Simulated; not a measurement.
**C₈H₁₆: one molecule under many settings**

How do the results and run time of C₈H₁₆ respond when the settings are drawn wide?

Program: an electronic-structure code, Gaussian basis. Level of theory: the settings change from run to run. These are calculated values, not measurements.

## Step 1: The molecule

The structure was relaxed beforehand with PBE0-D4 in a triple-zeta def2 set.

SMILES `CC(C)/C=C/C(C)C`, 24 atoms, charge 0, spin multiplicity 1.

Atoms are counted from 1 here; the program's logs count them from 0.

Bond lengths: C1–C2 1.519 Å, C1–H9 1.092 Å, C1–H10 1.092 Å, C1–H11 1.094 Å, C2–C3 1.528 Å, C2–C4 1.499 Å, C2–H12 1.100 Å, C3–H13 1.093 Å, C3–H14 1.093 Å, C3–H15 1.094 Å, C4–C5 1.327 Å, C4–H16 1.091 Å, C5–C6 1.497 Å, C5–H17 1.090 Å, C6–C7 1.526 Å, C6–C8 1.526 Å, C6–H18 1.097 Å, C7–H19 1.095 Å and more. Angles: C2–C1–H9 111.7°, C2–C1–H10 110.4°, C2–C1–H11 111.0°, H9–C1–H10 107.9°, H9–C1–H11 108.0°, H10–C1–H11 107.7°, C1–C2–C3 111.0°, C1–C2–C4 114.0°, C1–C2–H12 107.8°, C3–C2–C4 109.9°, C3–C2–H12 107.0°, C4–C2–H12 106.8°, C2–C3–H13 111.0°, C2–C3–H14 111.4°, C2–C3–H15 110.4°, H13–C3–H14 108.0°, H13–C3–H15 108.1°, H14–C3–H15 107.8° and more.

Geometry (Å):

```xyz
24
C8H16
C     0.25789   -2.54585   -0.39405
C    -0.53906   -1.57252   -1.24476
C     0.00917   -1.51628   -2.66990
C    -0.61975   -0.18859   -0.67436
C    -0.04987    0.25476    0.43896
C    -0.14806    1.65603    0.95548
C    -0.81444    1.67941    2.32808
C     1.23172    2.30528    1.01530
H    -0.15330   -2.63135    0.61441
H     0.25141   -3.54063   -0.84549
H     1.30100   -2.22756   -0.30756
H    -1.57024   -1.94951   -1.31139
H    -0.01253   -2.50407   -3.13742
H    -0.57371   -0.83451   -3.29436
H     1.04451   -1.16369   -2.66717
H    -1.20477    0.51661   -1.26631
H     0.54293   -0.42575    1.04971
H    -0.77041    2.23041    0.25882
H    -0.23118    1.09954    3.05034
H    -1.81787    1.25032    2.28761
H    -0.89255    2.70147    2.70855
H     1.89254    1.74682    1.68579
H     1.16682    3.33012    1.39081
H     1.69977    2.32955    0.02892
```

## Step 2: r2SCAN/def2-TZVPD

Set apart from the defaults: a point charge of 1.00 e beside it.

in.yaml reads:

```yaml
crystal:
  periodic: [false, false, false]
  atoms:
    - {symbol: C, position_ang: [0.257893, -2.545849, -0.394048]}
    - {symbol: C, position_ang: [-0.539056, -1.572517, -1.244761]}
    - {symbol: C, position_ang: [0.009166, -1.516282, -2.669899]}
    - {symbol: C, position_ang: [-0.619755, -0.188589, -0.674355]}
    - {symbol: C, position_ang: [-0.049871, 0.254757, 0.438957]}
    - {symbol: C, position_ang: [-0.148058, 1.656025, 0.955480]}
    - {symbol: C, position_ang: [-0.814443, 1.679414, 2.328077]}
    - {symbol: C, position_ang: [1.231717, 2.305284, 1.015300]}
    - {symbol: H, position_ang: [-0.153303, -2.631353, 0.614406]}
    - {symbol: H, position_ang: [0.251413, -3.540632, -0.845490]}
    - {symbol: H, position_ang: [1.300998, -2.227565, -0.307562]}
    - {symbol: H, position_ang: [-1.570243, -1.949507, -1.311393]}
    - {symbol: H, position_ang: [-0.012533, -2.504068, -3.137419]}
    - {symbol: H, position_ang: [-0.573706, -0.834505, -3.294356]}
    - {symbol: H, position_ang: [1.044508, -1.163685, -2.667172]}
    - {symbol: H, position_ang: [-1.204775, 0.516614, -1.266307]}
    - {symbol: H, position_ang: [0.542931, -0.425754, 1.049705]}
    - {symbol: H, position_ang: [-0.770408, 2.230405, 0.258822]}
    - {symbol: H, position_ang: [-0.231184, 1.099543, 3.050339]}
    - {symbol: H, position_ang: [-1.817868, 1.250318, 2.287613]}
    - {symbol: H, position_ang: [-0.892545, 2.701473, 2.708548]}
    - {symbol: H, position_ang: [1.892543, 1.746823, 1.685792]}
    - {symbol: H, position_ang: [1.166819, 3.330123, 1.390805]}
    - {symbol: H, position_ang: [1.699773, 2.329550, 0.028918]}
basis:
  gaussian: {orbitals: def2-TZVPD, point_charges: [{charge: 1.00, position_ang: [6.319, -0.004, -0.492]}]}
hamiltonian: {xc: {name: r2SCAN}}
output: {forces: true}
```

On the command line:

```
> dft run in.yaml --threads 5 --pin off --events-out ev --progress --plain --max-ram 66560MiB --backend cuda --devices 0, --max-vram 37GiB
```

Output, cut to the lines that bear on the results:

```text
Functional definition: r2SCAN
  name "r2SCAN"
  cite "Furness, Kaplan, Ning, Perdew & Sun, J. Phys. Chem. Lett. 11, 8208 (2020) doi:10.1021/acs.jpclett.0c02405"
  cite "Furness, Kaplan, Ning, Perdew & Sun, J. Phys. Chem. Lett. 11, 9248 (2020) doi:10.1021/acs.jpclett.0c03077"
  parent r2scan
[...]
2208 factors; their error is unknown
[...]
mean field -8554.89657122 eV, -314.3866502751 hartree, gradient 4.4e-5 eV, S^2 0.000000; 0 other end points of the search recorded, 0 dependent functions left out
[...]
reference -8554.89659211 eV, -314.3866510430 hartree; 32, 32 occupied and 408, 408 virtual orbitals, 2208 factors
Total energy: -8554.89659211 eV, -314.3866510430 hartree
Atom 0 at     0.257893    -2.545849    -0.394048 Å, force    -0.033727    -0.136347     0.060554 eV/Å
Atom 1 at    -0.539056    -1.572517    -1.244761 Å, force    -0.069340     0.005965     0.039526 eV/Å
Atom 2 at     0.009166    -1.516282    -2.669899 Å, force    -0.040812    -0.026563    -0.153630 eV/Å
Atom 3 at    -0.619755    -0.188589    -0.674355 Å, force    -0.073444    -0.022772    -0.199731 eV/Å
Atom 4 at    -0.049871     0.254757     0.438957 Å, force     0.150026     0.050787     0.102985 eV/Å
Atom 5 at    -0.148058     1.656025     0.955480 Å, force    -0.101170    -0.014709    -0.072379 eV/Å
Atom 6 at    -0.814443     1.679414     2.328077 Å, force    -0.049638     0.028618     0.141633 eV/Å
Atom 7 at     1.231717     2.305284     1.015300 Å, force     0.108491     0.111848     0.020127 eV/Å
Atom 8 at    -0.153303    -2.631353     0.614406 Å, force     0.014431    -0.006353     0.001771 eV/Å
Atom 9 at     0.251413    -3.540632    -0.845490 Å, force     0.001139    -0.000121     0.003180 eV/Å
Atom 10 at     1.300998    -2.227565    -0.307562 Å, force     0.061649     0.029714     0.003930 eV/Å
Atom 11 at    -1.570243    -1.949507    -1.311393 Å, force    -0.006693    -0.014421    -0.009042 eV/Å
Atom 12 at    -0.012533    -2.504068    -3.137419 Å, force    -0.000140     0.004061    -0.003339 eV/Å
Atom 13 at    -0.573706    -0.834505    -3.294356 Å, force     0.016924    -0.007380    -0.003078 eV/Å
Atom 14 at     1.044508    -1.163685    -2.667172 Å, force     0.049621     0.025072     0.005248 eV/Å
Atom 15 at    -1.204775     0.516614    -1.266307 Å, force    -0.031223     0.001621    -0.011068 eV/Å
Atom 16 at     0.542931    -0.425754     1.049705 Å, force     0.000218    -0.035868     0.074083 eV/Å
Atom 17 at    -0.770408     2.230405     0.258822 Å, force     0.009958     0.022194    -0.012933 eV/Å
Atom 18 at    -0.231184     1.099543     3.050339 Å, force     0.002482    -0.011600     0.012236 eV/Å
Atom 19 at    -1.817868     1.250318     2.287613 Å, force     0.019653     0.009519    -0.003794 eV/Å
Atom 20 at    -0.892545     2.701473     2.708548 Å, force    -0.007667    -0.004978    -0.000025 eV/Å
Atom 21 at     1.892543     1.746823     1.685792 Å, force     0.002180    -0.037798     0.085491 eV/Å
Atom 22 at     1.166819     3.330123     1.390805 Å, force     0.022757    -0.004236    -0.000354 eV/Å
Atom 23 at     1.699773     2.329550     0.028918 Å, force    -0.007336     0.027014    -0.083669 eV/Å
Dipole moment:    -0.307362    -0.012953    -0.007292 e Å
```

Wall time 11 s (1 × H100 (card shared with other runs) with 5 threads of AMD EPYC 7R13, shared host).

Largest force 0.214 eV/Å, dipole 1.48 D.

## Step 3: PBE/aug-pcseg-2

Options: coordinates scaled by 0.96, D4 dispersion.

in.yaml reads:

```yaml
crystal:
  periodic: [false, false, false]
  atoms:
    - {symbol: C, position_ang: [0.247578, -2.444015, -0.378286]}
    - {symbol: C, position_ang: [-0.517493, -1.509616, -1.194971]}
    - {symbol: C, position_ang: [0.008799, -1.455630, -2.563103]}
    - {symbol: C, position_ang: [-0.594965, -0.181045, -0.647381]}
    - {symbol: C, position_ang: [-0.047876, 0.244567, 0.421399]}
    - {symbol: C, position_ang: [-0.142136, 1.589784, 0.917261]}
    - {symbol: C, position_ang: [-0.781865, 1.612238, 2.234953]}
    - {symbol: C, position_ang: [1.182448, 2.213073, 0.974688]}
    - {symbol: H, position_ang: [-0.147171, -2.526099, 0.589830]}
    - {symbol: H, position_ang: [0.241356, -3.399007, -0.811671]}
    - {symbol: H, position_ang: [1.248958, -2.138462, -0.295259]}
    - {symbol: H, position_ang: [-1.507434, -1.871527, -1.258937]}
    - {symbol: H, position_ang: [-0.012031, -2.403906, -3.011923]}
    - {symbol: H, position_ang: [-0.550757, -0.801125, -3.162581]}
    - {symbol: H, position_ang: [1.002728, -1.117138, -2.560485]}
    - {symbol: H, position_ang: [-1.156584, 0.495950, -1.215655]}
    - {symbol: H, position_ang: [0.521214, -0.408724, 1.007717]}
    - {symbol: H, position_ang: [-0.739591, 2.141189, 0.248469]}
    - {symbol: H, position_ang: [-0.221936, 1.055561, 2.928325]}
    - {symbol: H, position_ang: [-1.745153, 1.200305, 2.196108]}
    - {symbol: H, position_ang: [-0.856844, 2.593414, 2.600206]}
    - {symbol: H, position_ang: [1.816841, 1.676950, 1.618361]}
    - {symbol: H, position_ang: [1.120146, 3.196918, 1.335173]}
    - {symbol: H, position_ang: [1.631782, 2.236368, 0.027761]}
basis:
  gaussian: {orbitals: aug-pcseg-2}
hamiltonian: {xc: {name: PBE}, dispersion: d4}
output: {forces: true}
```

The command is unchanged.

Output, cut to the lines that bear on the results:

```text
Functional definition: PBE
  name "PBE"
  cite "Perdew, Burke & Ernzerhof, Phys. Rev. Lett. 77, 3865 (1996) doi:10.1103/PhysRevLett.77.3865"
  parent pbe
[...]
2608 factors; their error is unknown
[...]
mean field -8546.81822598 eV, -314.0897765632 hartree, gradient 2.6e-5 eV, S^2 0.000000; 0 other end points of the search recorded, 4 dependent functions left out
[...]
reference -8546.81832211 eV, -314.0897800962 hartree; 32, 32 occupied and 700, 700 virtual orbitals, 2608 factors
Total energy: -8547.37187756 eV, -314.1101228836 hartree
Atom 0 at     0.247578    -2.444015    -0.378286 Å, force     0.067207    -0.295144     0.199651 eV/Å
Atom 1 at    -0.517493    -1.509616    -1.194971 Å, force    -0.110163    -0.129303    -0.005374 eV/Å
Atom 2 at     0.008799    -1.455630    -2.563103 Å, force    -0.007734    -0.032053    -0.351241 eV/Å
[...]
Atom 14 at     1.002728    -1.117138    -2.560485 Å, force     1.771394     0.598850    -0.051078 eV/Å
Atom 15 at    -1.156584     0.495950    -1.215655 Å, force    -1.045643     1.247542    -1.067944 eV/Å
Atom 16 at     0.521214    -0.408724     1.007717 Å, force     1.061055    -1.168574     1.123977 eV/Å
Atom 17 at    -0.739591     2.141189     0.248469 Å, force    -1.074528     0.992909    -1.202011 eV/Å
Atom 18 at    -0.221936     1.055561     2.928325 Å, force     0.953501    -0.974566     1.272003 eV/Å
Atom 19 at    -1.745153     1.200305     2.196108 Å, force    -1.733970    -0.724663     0.009702 eV/Å
Atom 20 at    -0.856844     2.593414     2.600206 Å, force    -0.166086     1.723997     0.714591 eV/Å
Atom 21 at     1.816841     1.676950     1.618361 Å, force     1.168403    -0.912349     1.130337 eV/Å
Atom 22 at     1.120146     3.196918     1.335173 Å, force    -0.035330     1.762097     0.636652 eV/Å
Atom 23 at     1.631782     2.236368     0.027761 Å, force     0.870102     0.076896    -1.663528 eV/Å
Dipole moment:    -0.036382    -0.006924    -0.021235 e Å
```

Wall time 22 s (1 × H100 (card shared with other runs) with 5 threads of AMD EPYC 7R13, shared host); peak host memory 1.9 GiB.

Largest force 2.062 eV/Å, dipole 0.21 D.

## Step 4: CAM-B3LYP/cc-pVDZ

Options: charge +1, multiplicity 2, coordinates scaled by 1.12, density fitting with def2-universal-jkfit, a grid of angular degree 47.

in.yaml reads:

```yaml
crystal:
  periodic: [false, false, false]
  atoms:
    - {symbol: C, position_ang: [0.288841, -2.851351, -0.441334]}
    - {symbol: C, position_ang: [-0.603742, -1.761219, -1.394132]}
    - {symbol: C, position_ang: [0.010265, -1.698235, -2.990287]}
    - {symbol: C, position_ang: [-0.694126, -0.211219, -0.755278]}
    - {symbol: C, position_ang: [-0.055855, 0.285328, 0.491632]}
    - {symbol: C, position_ang: [-0.165825, 1.854748, 1.070138]}
    - {symbol: C, position_ang: [-0.912176, 1.880944, 2.607446]}
    - {symbol: C, position_ang: [1.379523, 2.581918, 1.137136]}
    - {symbol: H, position_ang: [-0.171700, -2.947116, 0.688134]}
    - {symbol: H, position_ang: [0.281582, -3.965508, -0.946949]}
    - {symbol: H, position_ang: [1.457117, -2.494873, -0.344469]}
    - {symbol: H, position_ang: [-1.758673, -2.183448, -1.468760]}
    - {symbol: H, position_ang: [-0.014037, -2.804557, -3.513910]}
    - {symbol: H, position_ang: [-0.642550, -0.934646, -3.689678]}
    - {symbol: H, position_ang: [1.169849, -1.303328, -2.987232]}
    - {symbol: H, position_ang: [-1.349348, 0.578608, -1.418264]}
    - {symbol: H, position_ang: [0.608082, -0.476844, 1.175670]}
    - {symbol: H, position_ang: [-0.862857, 2.498054, 0.289881]}
    - {symbol: H, position_ang: [-0.258926, 1.231488, 3.416380]}
    - {symbol: H, position_ang: [-2.036012, 1.400356, 2.562126]}
    - {symbol: H, position_ang: [-0.999651, 3.025649, 3.033574]}
    - {symbol: H, position_ang: [2.119648, 1.956442, 1.888087]}
    - {symbol: H, position_ang: [1.306838, 3.729738, 1.557702]}
    - {symbol: H, position_ang: [1.903746, 2.609096, 0.032388]}
basis:
  gaussian: {orbitals: cc-pVDZ, fitting: {mean_field: def2-universal-jkfit}, final_grid: {core_spheres: 20, valence_spheres: 16, degree: 47}}
total_charge: 1
magnetization: {spin_polarized: true, initial_magnetization: 1}
hamiltonian: {xc: {name: CAM-B3LYP}}
output: {forces: true}
```

On the command line:

```
> dft run in.yaml --threads 5 --pin off --events-out ev --progress --plain --max-ram 66560MiB --backend cpu
```

Output, cut to the lines that bear on the results:

```text
Functional definition: CAM-B3LYP
  name "CAM-B3LYP"
  cite "Yanai, Tew & Handy, Chem. Phys. Lett. 393, 51 (2004) doi:10.1016/j.cplett.2004.06.011"
  cite "Iikura, Tsuneda, Yanai & Hirao, J. Chem. Phys. 115, 3540 (2001) doi:10.1063/1.1383587"
  cite "Becke, Phys. Rev. A 38, 3098 (1988) doi:10.1103/PhysRevA.38.3098"
  cite "Lee, Yang & Parr, Phys. Rev. B 37, 785 (1988) doi:10.1103/PhysRevB.37.785"
  cite "Vosko, Wilk & Nusair, Can. J. Phys. 58, 1200 (1980) doi:10.1139/p80-159"
[...]
  # Exact exchange under (alpha + beta erf(omega r))/r, Becke's under what is left of 1/r.
[...]
888 factors; integrals over basis functions are off by at most 3.2e-1 eV
888 factors; integrals over basis functions are off by at most 4.1e-7 eV
[...]
mean field -8537.48869358 eV, -313.7469225713 hartree, gradient 4.6e-5 eV, S^2 0.752920; 0 other end points of the search recorded, 0 dependent functions left out
[...]
Atom 14 at     1.169849    -1.303328    -2.987232 Å, force    -2.899960    -1.018024     0.109054 eV/Å
Atom 15 at    -1.349348     0.578608    -1.418264 Å, force     1.671929    -1.903009     1.742433 eV/Å
Atom 16 at     0.608082    -0.476844     1.175670 Å, force    -1.707124     1.792414    -1.847325 eV/Å
Atom 17 at    -0.862857     2.498054     0.289881 Å, force     1.746698    -1.694987     1.914450 eV/Å
Atom 18 at    -0.258926     1.231488     3.416380 Å, force    -1.547509     1.616391    -2.088872 eV/Å
Atom 19 at    -2.036012     1.400356     2.562126 Å, force     2.807797     1.223368    -0.005983 eV/Å
Atom 20 at    -0.999651     3.025649     3.033574 Å, force     0.338619    -2.807497    -1.351806 eV/Å
Atom 21 at     2.119648     1.956442     1.888087 Å, force    -1.932481     1.505832    -1.836193 eV/Å
Atom 22 at     1.306838     3.729738     1.557702 Å, force    -0.125511    -2.945907    -1.065455 eV/Å
Atom 23 at     1.903746     2.609096     0.032388 Å, force    -1.418995    -0.077242     2.712214 eV/Å
Dipole moment:    -0.156634     0.032855    -0.078505 e Å
```

It took 18 s on 5 threads of AMD EPYC 7R13, shared host.

Largest force 3.143 eV/Å, ⟨S²⟩ 0.753.

## Step 5: LC-wPBE/def2-mTZVPP

in.yaml reads:

```yaml
crystal:
  periodic: [false, false, false]
  atoms:
    - {symbol: C, position_ang: [0.257893, -2.545849, -0.394048]}
    - {symbol: C, position_ang: [-0.539056, -1.572517, -1.244761]}
    - {symbol: C, position_ang: [0.009166, -1.516282, -2.669899]}
    - {symbol: C, position_ang: [-0.619755, -0.188589, -0.674355]}
    - {symbol: C, position_ang: [-0.049871, 0.254757, 0.438957]}
    - {symbol: C, position_ang: [-0.148058, 1.656025, 0.955480]}
    - {symbol: C, position_ang: [-0.814443, 1.679414, 2.328077]}
    - {symbol: C, position_ang: [1.231717, 2.305284, 1.015300]}
    - {symbol: H, position_ang: [-0.153303, -2.631353, 0.614406]}
    - {symbol: H, position_ang: [0.251413, -3.540632, -0.845490]}
    - {symbol: H, position_ang: [1.300998, -2.227565, -0.307562]}
    - {symbol: H, position_ang: [-1.570243, -1.949507, -1.311393]}
    - {symbol: H, position_ang: [-0.012533, -2.504068, -3.137419]}
    - {symbol: H, position_ang: [-0.573706, -0.834505, -3.294356]}
    - {symbol: H, position_ang: [1.044508, -1.163685, -2.667172]}
    - {symbol: H, position_ang: [-1.204775, 0.516614, -1.266307]}
    - {symbol: H, position_ang: [0.542931, -0.425754, 1.049705]}
    - {symbol: H, position_ang: [-0.770408, 2.230405, 0.258822]}
    - {symbol: H, position_ang: [-0.231184, 1.099543, 3.050339]}
    - {symbol: H, position_ang: [-1.817868, 1.250318, 2.287613]}
    - {symbol: H, position_ang: [-0.892545, 2.701473, 2.708548]}
    - {symbol: H, position_ang: [1.892543, 1.746823, 1.685792]}
    - {symbol: H, position_ang: [1.166819, 3.330123, 1.390805]}
    - {symbol: H, position_ang: [1.699773, 2.329550, 0.028918]}
basis:
  gaussian: {orbitals: def2-mTZVPP}
hamiltonian: {xc: {name: LC-wPBE}}
```

Same command.

Output, cut to the lines that bear on the results:

```text
Functional definition: LC-wPBE
  name "LC-wPBE"
  cite "Vydrov & Scuseria, J. Chem. Phys. 125, 234109 (2006) doi:10.1063/1.2409292"
  cite "Heyd & Scuseria, J. Chem. Phys. 120, 7274 (2004) doi:10.1063/1.1668634"
  cite "Ernzerhof & Perdew, J. Chem. Phys. 109, 3313 (1998) doi:10.1063/1.476928"
  cite "Perdew, Burke & Ernzerhof, Phys. Rev. Lett. 77, 3865 (1996) doi:10.1103/PhysRevLett.77.3865"
  parent pbe
[...]
2400 factors; their error is unknown
728 factors; integrals over basis functions are off by at most 2.3e-5 eV
[...]
mean field -8554.58433150 eV, -314.3751756772 hartree, gradient 4.1e-5 eV, S^2 0.000000; 0 other end points of the search recorded, 0 dependent functions left out
reference -8554.58433151 eV, -314.3751756775 hartree; 32, 32 occupied and 200, 200 virtual orbitals, 2400 factors
Total energy: -8554.58433151 eV, -314.3751756775 hartree
```

Run time: 5 s. Hardware: 5 threads of AMD EPYC 7R13, shared host.

## Step 6: revPBE/def2-TZVPP

Options: atoms shaken by 0.15 Å.

in.yaml reads:

```yaml
crystal:
  periodic: [false, false, false]
  atoms:
    - {symbol: C, position_ang: [0.344305, -2.515395, -0.267486]}
    - {symbol: C, position_ang: [-0.633185, -1.540763, -1.457019]}
    - {symbol: C, position_ang: [0.036902, -1.471729, -2.626558]}
    - {symbol: C, position_ang: [-0.717567, -0.095885, -0.580980]}
    - {symbol: C, position_ang: [0.161609, 0.281423, 0.328207]}
    - {symbol: C, position_ang: [-0.520123, 1.644138, 1.103617]}
    - {symbol: C, position_ang: [-0.782780, 1.690045, 2.417270]}
    - {symbol: C, position_ang: [1.193576, 2.243828, 0.830037]}
    - {symbol: H, position_ang: [0.039858, -2.457061, 0.496820]}
    - {symbol: H, position_ang: [0.133005, -3.597018, -1.114123]}
    - {symbol: H, position_ang: [1.217356, -1.950343, -0.217799]}
    - {symbol: H, position_ang: [-1.721465, -2.199126, -1.426330]}
    - {symbol: H, position_ang: [0.086226, -2.598886, -3.111459]}
    - {symbol: H, position_ang: [-0.609863, -0.751969, -3.497887]}
    - {symbol: H, position_ang: [1.165158, -1.227717, -2.589575]}
    - {symbol: H, position_ang: [-1.039249, 0.199771, -1.340280]}
    - {symbol: H, position_ang: [0.360433, -0.279347, 1.046950]}
    - {symbol: H, position_ang: [-0.635671, 2.357871, 0.216143]}
    - {symbol: H, position_ang: [-0.081919, 1.143164, 3.089842]}
    - {symbol: H, position_ang: [-1.732283, 1.156929, 2.249318]}
    - {symbol: H, position_ang: [-0.797506, 2.792921, 2.667826]}
    - {symbol: H, position_ang: [1.823536, 1.682415, 1.575761]}
    - {symbol: H, position_ang: [0.935678, 3.677101, 1.293224]}
    - {symbol: H, position_ang: [1.772122, 2.466705, 0.025473]}
basis:
  gaussian: {orbitals: def2-TZVPP}
hamiltonian: {xc: {name: revPBE}}
```

On the command line:

```
> dft run in.yaml --threads 5 --pin off --events-out ev --progress --plain --max-ram 66560MiB --backend cuda --devices 0, --max-vram 37GiB
```

Output:

```text
Functional definition: revPBE
  name "revPBE"
  cite "Zhang & Yang, Phys. Rev. Lett. 80, 890 (1998) doi:10.1103/PhysRevLett.80.890"
  cite "Perdew, Burke & Ernzerhof, Phys. Rev. Lett. 77, 3865 (1996) doi:10.1103/PhysRevLett.77.3865"
  parameter kappa = 1.245
  parameter beta = 0.06672455060314922
  exchange = pbe_x(kappa = kappa, mu = beta*pi^2/3)
  correlation = pbe_c(beta = beta)
2384 factors; their error is unknown
mean field evaluation 1: about -8509.6152 eV, gradient 1.1e2 eV
mean field evaluation 2: about -8421.8105 eV, gradient 2.0e2 eV
mean field evaluation 4: about -8539.9604 eV, gradient 3.0e1 eV
mean field evaluation 8: about -8542.3808 eV, gradient 6.8e-1 eV
mean field evaluation 16: about -8542.3130 eV, gradient 1.5e-2 eV
mean field -8542.31299112 eV, -313.9242122361 hartree, gradient 6.5e-5 eV, S^2 0.000000; 0 other end points of the search recorded, 0 dependent functions left out
reference -8542.31306777 eV, -313.9242150526 hartree; 32, 32 occupied and 440, 440 virtual orbitals, 2384 factors
Total energy: -8542.31306777 eV, -313.9242150526 hartree
```

Run time: 14 s. Hardware: 1 × H100 (card shared with other runs) with 5 threads of AMD EPYC 7R13, shared host.

[end of part 1 of 2]
